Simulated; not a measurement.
# Ionisation of As³⁺: one atom, several choices of relativity

Aim: the ionisation energy of As³⁺ ([Ar] 3d10 4s2) to As⁴⁺ ([Ar] 3d10 4s1) for each choice of relativity, and which comes nearest the tabulated value.

Program: a radial shooting solver on a logarithmic mesh, Libxc functionals. Level of theory: Kohn-Sham, LDA (Slater exchange, Perdew-Wang correlation), spin-unpolarised, spherical densities. These are calculated values, not measurements, unless marked.

2 further runs of the same task are left out: 2 set aside as unsound or not needed.

## (1) The system

* element: arsenic (Z = 33)
* charge: +3
* electrons: 30
* configuration: [Ar] 3d10 4s2
* ion: As⁴⁺, [Ar] 3d10 4s1
* choices: non-relativistic; scalar-relativistic; Dirac, 2j+1 shares; scalar-relativistic, finite nucleus; Dirac, 2j+1 shares, finite nucleus; Dirac, c × 1.5; Dirac, c × 100; Dirac, c × 0.85

Outer shells as boxes (Hund's rule):

As³⁺
```
[Ar] core
3d [↑↓][↑↓][↑↓][↑↓][↑↓]
4s [↑↓]
```

As⁴⁺
```
[Ar] core
3d [↑↓][↑↓][↑↓][↑↓][↑↓]
4s [↑ ]
```

## (2) non-relativistic: As³⁺

Settings of this run:

```text
Z 33
configuration [Ar] 3d10 4s2
relativity non-relativistic
functional lda,pw
spin unpolarised
nucleus point
```

Started as:

```console
> python run_ks.py task.json out
```

The same process makes all the runs of this session.

## (3) non-relativistic: As⁴⁺

Settings of this run:

```text
Z 33
configuration [Ar] 3d10 4s1
relativity non-relativistic
functional lda,pw
spin unpolarised
nucleus point
```

## (4) scalar-relativistic: As³⁺

Settings of this run:

```text
Z 33
configuration [Ar] 3d10 4s2
relativity scalar-relativistic
functional lda,pw
spin unpolarised
nucleus point
c 137.035999084
```

## (5) scalar-relativistic: As⁴⁺

Settings of this run:

```text
Z 33
configuration [Ar] 3d10 4s1
relativity scalar-relativistic
functional lda,pw
spin unpolarised
nucleus point
c 137.035999084
```

## (6) Dirac, 2j+1 shares: As³⁺

Settings of this run:

```text
Z 33
configuration [Ar] 3d10 4s2
relativity Dirac
functional lda,pw
spin unpolarised
j_filling average
nucleus point
c 137.035999084
```

## (7) Dirac, 2j+1 shares: As⁴⁺

Input: that of step 6 with these lines changed.

```diff
@@ -1,3 +1,3 @@
 Z 33
-configuration [Ar] 3d10 4s2
+configuration [Ar] 3d10 4s1
 relativity Dirac
```

## (8) scalar-relativistic, finite nucleus: As³⁺

Settings of this run:

```text
Z 33
configuration [Ar] 3d10 4s2
relativity scalar-relativistic
functional lda,pw
spin unpolarised
nucleus finite rms 4.0968 fm
c 137.035999084
```

## (9) scalar-relativistic, finite nucleus: As⁴⁺

Input: that of step 8 with these lines changed.

```diff
@@ -1,3 +1,3 @@
 Z 33
-configuration [Ar] 3d10 4s2
+configuration [Ar] 3d10 4s1
 relativity scalar-relativistic
```

## (10) Dirac, 2j+1 shares, finite nucleus: As³⁺

Settings of this run:

```text
Z 33
configuration [Ar] 3d10 4s2
relativity Dirac
functional lda,pw
spin unpolarised
j_filling average
nucleus finite rms 4.0968 fm
c 137.035999084
```

## (11) Dirac, 2j+1 shares, finite nucleus: As⁴⁺

Input: that of step 10 with these lines changed.

```diff
@@ -1,3 +1,3 @@
 Z 33
-configuration [Ar] 3d10 4s2
+configuration [Ar] 3d10 4s1
 relativity Dirac
```

## (12) Dirac, c × 1.5: As³⁺

Settings of this run:

```text
Z 33
configuration [Ar] 3d10 4s2
relativity Dirac
functional lda,pw
spin unpolarised
j_filling average
nucleus point
c 205.554
```

## (13) Dirac, c × 1.5: As⁴⁺

Input: that of step 12 with these lines changed.

```diff
@@ -1,3 +1,3 @@
 Z 33
-configuration [Ar] 3d10 4s2
+configuration [Ar] 3d10 4s1
 relativity Dirac
```

## (14) Dirac, c × 100: As³⁺

Settings of this run:

```text
Z 33
configuration [Ar] 3d10 4s2
relativity Dirac
functional lda,pw
spin unpolarised
j_filling average
nucleus point
c 13703.59991
```

## (15) Dirac, c × 100: As⁴⁺

Input: that of step 14 with these lines changed.

```diff
@@ -1,3 +1,3 @@
 Z 33
-configuration [Ar] 3d10 4s2
+configuration [Ar] 3d10 4s1
 relativity Dirac
```

## (16) Dirac, c × 0.85: As³⁺

Settings of this run:

```text
Z 33
configuration [Ar] 3d10 4s2
relativity Dirac
functional lda,pw
spin unpolarised
j_filling average
nucleus point
c 116.4806
```

## (17) Dirac, c × 0.85: As⁴⁺

Input: that of step 16 with these lines changed.

```diff
@@ -1,3 +1,3 @@
 Z 33
-configuration [Ar] 3d10 4s2
+configuration [Ar] 3d10 4s1
 relativity Dirac
```

Before running it: what results should come out? Wanted: for each run, relativity; E(As³⁺); Δ-SCF; −ε(HOMO); <r> HOMO; error.

As calculated:

| relativity | E(As³⁺) (hartree) | Δ-SCF (eV) | −ε(HOMO) (eV) | <r> HOMO (bohr) | error (eV) | time, both runs |
| --- | --- | --- | --- | --- | --- | --- |
| non-relativistic | -2230.48170 | 50.337 | 44.174 | 1.762 | +0.19 | 0.2 s |
| scalar-relativistic | -2255.71345 | 51.112 | 44.861 | 1.737 | +0.96 | 0.23 s |
| Dirac, 2j+1 shares | -2255.83415 | 51.111 | 44.855 | 1.737 | +0.96 | 0.26 s |
| scalar-relativistic, finite nucleus | -2255.69854 | 51.112 | 44.860 | 1.737 | +0.96 | 0.21 s |
| Dirac, 2j+1 shares, finite nucleus | -2255.81923 | 51.111 | 44.855 | 1.737 | +0.96 | 0.23 s |
| Dirac, c × 1.5 | -2241.57080 | 50.674 | 44.470 | 1.751 | +0.52 | 0.26 s |
| Dirac, c × 100 | -2230.48416 | 50.337 | 44.174 | 1.762 | +0.19 | 0.26 s |
| Dirac, c × 0.85 | -2265.97012 | 51.424 | 45.130 | 1.727 | +1.27 | 0.26 s |

In words: The NIST Atomic Spectra Database lists 50.2 eV (measured). Nearest is non-relativistic (+0.19 eV off), farthest scalar-relativistic (+0.96 eV). A non-relativistic run comes nearest only by cancelling errors. Runs with a scaled speed of light are not ranked. The ionisation energies span 1.09 eV, the total energies of As³⁺ 966 eV (scaled speeds of light included): most of the change in the total cancels in the difference. From the non-relativistic level to Dirac, 2j+1 shares, finite nucleus the 1s level goes from -11554.8 to -11730.2 eV and the ionisation energy moves by +0.77 eV. Levels marked c × scale the speed of light and are no model of nature. Spin polarisation and multiplet splitting of open shells are left out at every level.

**Sources of the measured values.**

NIST Atomic Spectra Database reports: ionisation energy of As³⁺ 50.15 ± 0.06 eV.

Time and hardware: 16 timed runs behind this took 0.1 to 0.13 s of wall time each (median 0.12 s), on one thread of Arm Neoverse N1. The hosts were shared with other jobs.
